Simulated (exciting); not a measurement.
# ZrIn (R-3m) in exciting: notebook

One crystal, ZrIn, is run at these levels: RPBE; tasks: single point.

Everything below comes from runs of exciting sodium. Logs are shortened: lines on timing, memory, paths and dates and some standing lists are left out, and cuts for length are marked.

## (1) Starting point

The structure is trigonal, space group R-3m (No. 166). The conventional cell has a = 3.237 Å, b = 3.237 Å, c = 15.365 Å, α = 90.00°, β = 90.00°, γ = 120.00°. In (site symmetry -3m) is surrounded by 6 Zr at 3.17 Å and 6 In at 3.24 Å. Around Zr (site symmetry -3m) lie 6 In at 3.17 Å and 6 Zr at 3.24 Å.

The cell comes from a database or a generator and needn't be the stable form of this composition.

## (2) Single point, RPBE

File input.xml:

```xml
<input>
  <title>ZrIn</title>
  <structure speciespath="./" tshift="false">
    <crystal scale="1">
      <basevect>3.058143923920 1.765620217669 9.678388458302</basevect>
      <basevect>-3.058143923920 1.765620217669 9.678388458302</basevect>
      <basevect>0.000000000000 -3.531240435338 9.678388458302</basevect>
    </crystal>
    <species speciesfile="In.xml" rmt="2.3">
      <atom coord="0.000000000000 0.000000000000 0.000000000000"/>
    </species>
    <species speciesfile="Zr.xml" rmt="2.3">
      <atom coord="0.500000000000 0.500000000000 0.500000000000"/>
    </species>
  </structure>
  <groundstate do="fromscratch" ngridk="10 10 10" rgkmax="9" gmaxvr="14" lmaxapw="10" lmaxmat="10" lmaxvr="8" stype="Gaussian" swidth="0.00183747" nempty="14" ValenceRelativity="iora*" epsengy="1e-05" epspot="1e-05" maxscl="60" tforce="true" outputlevel="normal">
    <libxc exchange="XC_GGA_X_RPBE" correlation="XC_GGA_C_PBE"/>
  </groundstate>
</input>
```

Potentials or basis: all-electron LAPW+lo, shipped species files, valence relativity iora*.

Run with:

```console
OMP_NUM_THREADS=1 exciting_smp
```

INFO.OUT:

```text
================================================================================
EXCITING SODIUM started
[... 10 lines left out ...]

 Lattice vectors (cartesian) :
      3.0581439239      1.7656202177      9.6783884583
     -3.0581439239      1.7656202177      9.6783884583
      0.0000000000     -3.5312404353      9.6783884583

 Reciprocal lattice vectors (cartesian) :
      1.0272873781      0.5931046443      0.2163991569
     -1.0272873781      0.5931046443      0.2163991569
      0.0000000000     -1.1862092886      0.2163991569

 Unit cell volume                           :     313.5519552980
 Brillouin zone volume                      :       0.7910976451

 Species :    1 (In)
     parameters loaded from                 :    In.xml
     name                                   :    indium
     nuclear charge                         :     -49.00000000
     electronic charge                      :      49.00000000
     atomic mass                            :  209300.41010000
     muffin-tin radius                      :       2.30000000
     # of radial points in muffin-tin       :     400

     atomic positions (lattice) :
       1 :   0.00000000  0.00000000  0.00000000

 Species :    2 (Zr)
     parameters loaded from                 :    Zr.xml
     name                                   :    zirconium
     nuclear charge                         :     -40.00000000
     electronic charge                      :      40.00000000
     atomic mass                            :  166291.17910000
     muffin-tin radius                      :       2.30000000
     # of radial points in muffin-tin       :     400

     atomic positions (lattice) :
       1 :   0.50000000  0.50000000  0.50000000

 Total number of atoms per unit cell        :       2

 Spin treatment                             :    spin-unpolarised

 Number of Bravais lattice symmetries       :      12
 Number of crystal symmetries               :      12

 k-point grid                               :      10   10   10
 Total number of k-points                   :     116
 k-point set is reduced with crystal symmetries

 R^MT_min * |G+k|_max (rgkmax)              :       9.00000000
 Species with R^MT_min                      :       1 (In)
 Maximum |G+k| for APW functions            :       3.91304348
 Maximum |G| for potential and density      :      14.00000000

 G-vector grid sizes                        :      48    48    48
 Total number of G-vectors                  :   14509

 Maximum angular momentum used for
     APW functions                          :      10
     computing H and O matrix elements      :      10
     potential and density                  :       8
     inner part of muffin-tin               :       2

 Total nuclear charge                       :     -89.00000000
 Total electronic charge                    :      89.00000000
 Total core charge                          :      58.00000000
 Total valence charge                       :      31.00000000

 Number of empty states                     :      14
 Total number of valence states             :      30

 Maximum Hamiltonian size                   :     357
 Maximum number of plane-waves              :     327
 Total number of local-orbitals             :      30

 Exchange-correlation type                  :     100
     libxc; exchange: Hammer, Hansen, and Norskov; correlation: Perdew, Burke & Ernzerhof (see libxc for references)

 Smearing scheme                            :    Gaussian
 Smearing width                             :       0.00183747

[... 17 lines left out ...]
+ SCF iteration number :    1                                                  +
++++++++++++++++++++++++++++++++++++++++++++++++++++++++++++++++++++++++++++++++
 Total energy                               :     -9477.07897691
 _______________________________________________________________
 Fermi energy                               :         0.32150657
 Kinetic energy                             :      9904.94865215
 Coulomb energy                             :    -19107.16219867
 Exchange energy                            :      -270.17080108
 Correlation energy                         :        -4.69462932

 DOS at Fermi energy (states/Ha/cell)       :        68.66924406

 Electron charges :
     core                                   :        58.00000000
     core leakage                           :         0.00073561
     valence                                :        31.00000000
     interstitial                           :         5.12758834
     charge in muffin-tin spheres :
                  atom     1    In          :        46.55255361
                  atom     2    Zr          :        37.31985806
     total charge in muffin-tins            :        83.87241166
     total charge                           :        89.00000000

++++++++++++++++++++++++++++++++++++++++++++++++++++++++++++++++++++++++++++++++
+ SCF iteration number :    2                                                  +
++++++++++++++++++++++++++++++++++++++++++++++++++++++++++++++++++++++++++++++++
 Total energy                               :     -9480.80190900
 _______________________________________________________________
 Fermi energy                               :         0.32962430
 Kinetic energy                             :      9902.41678651
 Coulomb energy                             :    -19108.30569082
 Exchange energy                            :      -270.21764205
 Correlation energy                         :        -4.69536263

 DOS at Fermi energy (states/Ha/cell)       :        54.96560689

 Electron charges :
     core                                   :        58.00000000
     core leakage                           :         0.00071996
     valence                                :        31.00000000
     interstitial                           :         5.14319394
     charge in muffin-tin spheres :
                  atom     1    In          :        46.71200082
                  atom     2    Zr          :        37.14480524
     total charge in muffin-tins            :        83.85680606
     total charge                           :        89.00000000
[... 383 lines left out ...]
++++++++++++++++++++++++++++++++++++++++++++++++++++++++++++++++++++++++++++++++
+ SCF iteration number :   16                                                  +
++++++++++++++++++++++++++++++++++++++++++++++++++++++++++++++++++++++++++++++++
 Total energy                               :     -9483.04831063
 _______________________________________________________________
 Fermi energy                               :         0.32519158
 Kinetic energy                             :      9900.41343169
 Coulomb energy                             :    -19108.49641797
 Exchange energy                            :      -270.26957028
 Correlation energy                         :        -4.69575407

 DOS at Fermi energy (states/Ha/cell)       :        49.37636713

 Electron charges :
     core                                   :        58.00000000
     core leakage                           :         0.00071218
     valence                                :        31.00000000
     interstitial                           :         5.08634898
     charge in muffin-tin spheres :
                  atom     1    In          :        46.71485066
                  atom     2    Zr          :        37.19880036
     total charge in muffin-tins            :        83.91365102
     total charge                           :        89.00000000

 RMS change in effective potential (target) :  0.305680E-08  ( 0.100000E-04)
 Absolute change in total energy   (target) :  0.550088E-06  ( 0.100000E-04)
 Charge distance                   (target) :  0.656755E-09  ( 0.100000E-04)
 Abs. change in max-nonIBS-force   (target) :   0.00000      ( 0.500000E-04)

++++++++++++++++++++++++++++++++++++++++++++++++++++++++++++++++++++++++++++++++
| Convergency criteria checked for the last 2 iterations                       +
| Convergence targets achieved. Performing final SCF iteration                 +
++++++++++++++++++++++++++++++++++++++++++++++++++++++++++++++++++++++++++++++++
 Total energy                               :     -9483.04831011
 _______________________________________________________________
 Fermi energy                               :         0.32519158
 Kinetic energy                             :      9900.41343187
 Coulomb energy                             :    -19108.49641764
 Exchange energy                            :      -270.26957026
 Correlation energy                         :        -4.69575407

 DOS at Fermi energy (states/Ha/cell)       :        49.37636663

 Electron charges :
     core                                   :        58.00000000
     core leakage                           :         0.00071218
     valence                                :        31.00000000
     interstitial                           :         5.08634899
     charge in muffin-tin spheres :
                  atom     1    In          :        46.71485066
                  atom     2    Zr          :        37.19880035
     total charge in muffin-tins            :        83.91365101
     total charge                           :        89.00000000

++++++++++++++++++++++++++++++++++++++++++++++++++++++++++++++++++++++++++++++++
+ Self-consistent loop stopped                                                 +
++++++++++++++++++++++++++++++++++++++++++++++++++++++++++++++++++++++++++++++++
 STATE.OUT is written

--------------------------------------------------------------------------------
- Writing atomic positions and forces                                          -
--------------------------------------------------------------------------------

 Atomic positions (lattice) :
 atom     1  In  :     0.00000000    0.00000000    0.00000000
 atom     2  Zr  :     0.50000000    0.50000000    0.50000000

 Total atomic forces including IBS (cartesian) :
 atom     1  In  :     0.00000000   -0.00000000    0.00000000
 atom     2  Zr  :    -0.00000000    0.00000000    0.00000000

 Atomic force components including IBS (cartesian) :
 atom     1  In  :    -0.00000000    0.00000000   -0.00000000   HF force
                 :    -0.00000000   -0.00000000    0.00000000   core correction
                 :     0.00000000   -0.00000000    0.00000000   IBS correction
 atom     2  Zr  :     0.00000000   -0.00000000    0.00000000   HF force
                 :     0.00000000    0.00000000   -0.00000000   core correction
                 :    -0.00000000    0.00000000    0.00000000   IBS correction

********************************************************************************
[... 7 lines left out ...]
| EXCITING SODIUM stopped                                                      =
================================================================================
```

Run time: 4.6 min. Hardware: 1 thread of Arm Neoverse V2, shared host; peak memory 0.15 GiB.

Results:

- Free energy: -258046.8926 eV
- Band gap on the k mesh: none (metal or under the smearing width)
- All electrons inside the program's atomic spheres: In 46.71; Zr 37.20 (radii In 2.3, Zr 2.3 bohr)

Caveat: the log's total energy holds no entropy term; the free energy is that total less TS from the occupations.

## (3) Single point, RPBE

File input.xml:

```xml
<input>
  <title>ZrIn</title>
  <structure speciespath="./" tshift="false">
    <crystal scale="1">
      <basevect>3.058143923920 1.765620217669 9.678388458302</basevect>
      <basevect>-3.058143923920 1.765620217669 9.678388458302</basevect>
      <basevect>0.000000000000 -3.531240435338 9.678388458302</basevect>
    </crystal>
    <species speciesfile="In.xml" rmt="2.3">
      <atom coord="0.000000000000 0.000000000000 0.000000000000"/>
    </species>
    <species speciesfile="Zr.xml" rmt="2.3">
      <atom coord="0.500000000000 0.500000000000 0.500000000000"/>
    </species>
  </structure>
  <groundstate do="fromscratch" ngridk="10 10 10" rgkmax="9" gmaxvr="14" lmaxapw="10" lmaxmat="10" lmaxvr="8" stype="Gaussian" swidth="0.00367493" nempty="14" ValenceRelativity="iora*" epsengy="1e-05" epspot="1e-05" maxscl="60" tforce="true" outputlevel="low">
    <libxc exchange="XC_GGA_X_RPBE" correlation="XC_GGA_C_PBE"/>
  </groundstate>
  <properties>
    <chargedensityplot>
      <plot3d>
        <box grid="28 28 28">
          <origin coord="0 0 0"/>
          <point coord="1 0 0"/>
          <point coord="0 1 0"/>
          <point coord="0 0 1"/>
        </box>
      </plot3d>
    </chargedensityplot>
    <elfplot>
      <plot3d>
        <box grid="28 28 28">
          <origin coord="0 0 0"/>
          <point coord="1 0 0"/>
          <point coord="0 1 0"/>
          <point coord="0 0 1"/>
        </box>
      </plot3d>
    </elfplot>
    <exccplot>
      <plot3d>
        <box grid="28 28 28">
          <origin coord="0 0 0"/>
          <point coord="1 0 0"/>
          <point coord="0 1 0"/>
          <point coord="0 0 1"/>
        </box>
      </plot3d>
    </exccplot>
  </properties>
</input>
```

Potentials or basis: all-electron LAPW+lo, shipped species files, valence relativity iora*.

Run with:

```console
OMP_NUM_THREADS=1 exciting_smp
```

Wall time 5.9 min (1 thread of Arm Neoverse V2, shared host); peak memory 0.15 GiB.

The run converged. Its results:

- Free energy: -258046.8960 eV
- Band gap on the k mesh: none (metal or under the smearing width)
- Density of states at the Fermi level: 1.78 states/eV per cell

Levels at points of the mesh, in eV from the Fermi level:
```tsv
k point	band 12	band 13	band 14	band 15	band 16	band 17	band 18	band 19
(0.00, 0.00, 0.00)	-14.10	-8.67	-2.39	-1.46	1.28	1.28	3.25	3.25
(0.50, 0.00, 0.00)	-14.01	-3.65	-3.38	-2.33	-0.80	1.73	3.41	4.44
(0.50, 0.50, 0.00)	-14.01	-4.39	-2.46	-1.71	0.57	0.75	2.48	3.75
(0.50, 0.50, 0.50)	-14.10	-7.82	-4.87	-0.74	1.18	1.18	3.13	3.13
```

Caveat: the log's total energy holds no entropy term; the free energy is that total less TS from the occupations.
